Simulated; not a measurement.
# Te3Pt2: Zn on a Pt site

Aim: put Zn on a Pt site into a supercell of Te3Pt2, relax it, and see where its spin, its levels and any extra charge sit.

Method: DFT PBE, scalar-relativistic, plane waves, PAW.

## Step 1: The structure to begin with

The structure is monoclinic, space group C2/m (No. 12). The conventional cell has a = 6.958 Å, b = 4.018 Å, c = 17.915 Å, α = 90.00°, β = 97.50°, γ = 90.00°. Te (site symmetry m) has 3 Pt at 2.70 to 2.71 Å as nearest neighbours. Around Te (site symmetry m) lie 3 Pt at 2.62 Å. Around Te (site symmetry m) lie 3 Pt at 2.69 Å. Pt (site symmetry m) is surrounded by 6 Te at 2.69 to 2.71 Å. Pt (site symmetry m) is surrounded by 3 Te at 2.62 Å and 3 Pt at 2.75 Å.

Cell or atoms stand a little off a more symmetric structure (R-3m at a tolerance of 0.3 Å), so results at this geometry aren't those of that ideal crystal.

Structure file:

```
Te Pt
1.0
     6.95792   -4.01754    0.00000
     6.95792    4.01754    0.00000
    -2.33708    0.00000   17.76214
Te Pt
24 16
Direct
  0.12184 0.12184 0.73273
  0.12184 0.62184 0.73273
  0.62184 0.12184 0.73273
  0.62184 0.62184 0.73273
  0.48128 0.48128 0.89012
  0.48128 0.98128 0.89012
  0.98128 0.48128 0.89012
  0.98128 0.98128 0.89012
  0.42883 0.42883 0.57760
  0.42883 0.92883 0.57760
  0.92883 0.42883 0.57760
  0.92883 0.92883 0.57760
  0.37816 0.37816 0.26727
  0.37816 0.87816 0.26727
  0.87816 0.37816 0.26727
  0.87816 0.87816 0.26727
  0.01872 0.01872 0.10988
  0.01872 0.51872 0.10988
  0.51872 0.01872 0.10988
  0.51872 0.51872 0.10988
  0.07117 0.07117 0.42240
  0.07117 0.57117 0.42240
  0.57117 0.07117 0.42240
  0.57117 0.57117 0.42240
  0.27517 0.27517 0.65428
  0.27517 0.77517 0.65428
  0.77517 0.27517 0.65428
  0.77517 0.77517 0.65428
  0.22483 0.22483 0.34572
  0.22483 0.72483 0.34572
  0.72483 0.22483 0.34572
  0.72483 0.72483 0.34572
  0.17385 0.17385 0.04173
  0.17385 0.67385 0.04173
  0.67385 0.17385 0.04173
  0.67385 0.67385 0.04173
  0.32615 0.32615 0.95827
  0.32615 0.82615 0.95827
  0.82615 0.32615 0.95827
  0.82615 0.82615 0.95827
```

The runs take a perfect supercell of 40 atoms; the defect goes to fractional position (0.275, 0.275, 0.654).

## Step 2: The perfect supercell

Contents of input.yaml:

```yaml
crystal:
  lattice:
    - [6.957918, -4.017536, 0.0]
    - [6.957918, 4.017536, 0.0]
    - [-2.337081, 0.0, 17.762142]
  atoms:
    - { symbol: Te, position: [0.12184, 0.12184, 0.732728] }
    - { symbol: Te, position: [0.12184, 0.62184, 0.732728] }
    - { symbol: Te, position: [0.62184, 0.12184, 0.732728] }
    - { symbol: Te, position: [0.62184, 0.62184, 0.732728] }
    - { symbol: Te, position: [0.481278, 0.481278, 0.890117] }
    - { symbol: Te, position: [0.481278, 0.981278, 0.890117] }
    - { symbol: Te, position: [0.981278, 0.481278, 0.890117] }
    - { symbol: Te, position: [0.981278, 0.981278, 0.890117] }
    - { symbol: Te, position: [0.428833, 0.428833, 0.577602] }
    - { symbol: Te, position: [0.428833, 0.928833, 0.577602] }
    - { symbol: Te, position: [0.928833, 0.428833, 0.577602] }
    - { symbol: Te, position: [0.928833, 0.928833, 0.577602] }
    - { symbol: Te, position: [0.37816, 0.37816, 0.267272] }
    - { symbol: Te, position: [0.37816, 0.87816, 0.267272] }
    - { symbol: Te, position: [0.87816, 0.37816, 0.267272] }
    - { symbol: Te, position: [0.87816, 0.87816, 0.267272] }
    - { symbol: Te, position: [0.018722, 0.018722, 0.109883] }
    - { symbol: Te, position: [0.018722, 0.518722, 0.109883] }
    - { symbol: Te, position: [0.518722, 0.018722, 0.109883] }
    - { symbol: Te, position: [0.518722, 0.518722, 0.109883] }
    - { symbol: Te, position: [0.071167, 0.071167, 0.422398] }
    - { symbol: Te, position: [0.071167, 0.571167, 0.422398] }
    - { symbol: Te, position: [0.571167, 0.071167, 0.422398] }
    - { symbol: Te, position: [0.571167, 0.571167, 0.422398] }
    - { symbol: Pt, position: [0.275172, 0.275172, 0.654279] }
    - { symbol: Pt, position: [0.275172, 0.775172, 0.654279] }
    - { symbol: Pt, position: [0.775172, 0.275172, 0.654279] }
    - { symbol: Pt, position: [0.775172, 0.775172, 0.654279] }
    - { symbol: Pt, position: [0.224828, 0.224828, 0.345721] }
    - { symbol: Pt, position: [0.224828, 0.724828, 0.345721] }
    - { symbol: Pt, position: [0.724828, 0.224828, 0.345721] }
    - { symbol: Pt, position: [0.724828, 0.724828, 0.345721] }
    - { symbol: Pt, position: [0.173852, 0.173852, 0.041732] }
    - { symbol: Pt, position: [0.173852, 0.673852, 0.041732] }
    - { symbol: Pt, position: [0.673852, 0.173852, 0.041732] }
    - { symbol: Pt, position: [0.673852, 0.673852, 0.041732] }
    - { symbol: Pt, position: [0.326148, 0.326148, 0.958268] }
    - { symbol: Pt, position: [0.326148, 0.826148, 0.958268] }
    - { symbol: Pt, position: [0.826148, 0.326148, 0.958268] }
    - { symbol: Pt, position: [0.826148, 0.826148, 0.958268] }
basis:
  ecutwfc: 420
  fft_grid_basis: typed
kpoints:
  mp_grid: { grid: [2, 2, 1] }
hamiltonian:
  xc: pbe
  pseudopotentials: { kind: paw }
scf:
  occupations: { method: gaussian, width: 0.05 }
output:
  forces: true
  stress: false
  eigenvalues: true
  bader: false
  write_density: true
  volumetric_format: npy
```

Started as:

```
$ dft run input.yaml --threads 8 --pin off --max-ram 16384MiB --backend cpu --events-out ev --progress --plain --runs-dir out
```

Output (excerpt; [...] marks lines left out):

```text
Warning: RAYON_NUM_THREADS=8 ignored (pool sized by the plan → 8); use --threads N
[...]
Pseudopotentials: kind: paw
Pseudopotential: Te, paw, valence charge 16, recommended cutoff 420 eV (normal), Te.paw
Pseudopotential: Pt, paw, valence charge 18, recommended cutoff 420 eV (normal), Pt.paw
Functional definition: PBE
[...]
Crystal: 40 atoms, lattice volume = 993.035 Å³
Basis set: ecut = 420 eV, 19463 PW (Γ), exchange–correlation on 108×108×240 points (8 copies of the dense FFT grid, shifted against one another)
Bands: 404, of which v1, the nominal top of the filled ones, is band 336 counted from 1 (335 counted from 0)
Symmetry: 16 space group operations
[...]
SCF converged after 10 iterations
Free energy (F): -367901.938116 eV
[...]
E sigma→0 (E₀):  -367901.916046 eV
Entropy (-TS):   -0.044140 eV (-1.103 meV/atom)
Fermi energy:    13.091723 eV
[...]
--- Forces (eV/Å), atoms counted from 1 ---
  atom   1  Te    -0.04556083    -0.00000000     0.11271421
  atom   2  Te    -0.04556083    -0.00000000     0.11271421
  atom   3  Te    -0.04556083    -0.00000000     0.11271421
  atom   4  Te    -0.04556083     0.00000000     0.11271421
  atom   5  Te     0.02786918     0.00000000    -0.43379211
  atom   6  Te     0.02786918     0.00000000    -0.43379211
  atom   7  Te     0.02786918     0.00000000    -0.43379211
  atom   8  Te     0.02786918     0.00000000    -0.43379211
[...]
--- Band table (eV) ---
[...]
```

It took 6.5 s on 8 threads of Intel Xeon 6975P-C (Granite Rapids), shared host; peak memory 4.9 GiB.

(Part 1 of 4 ends here.)
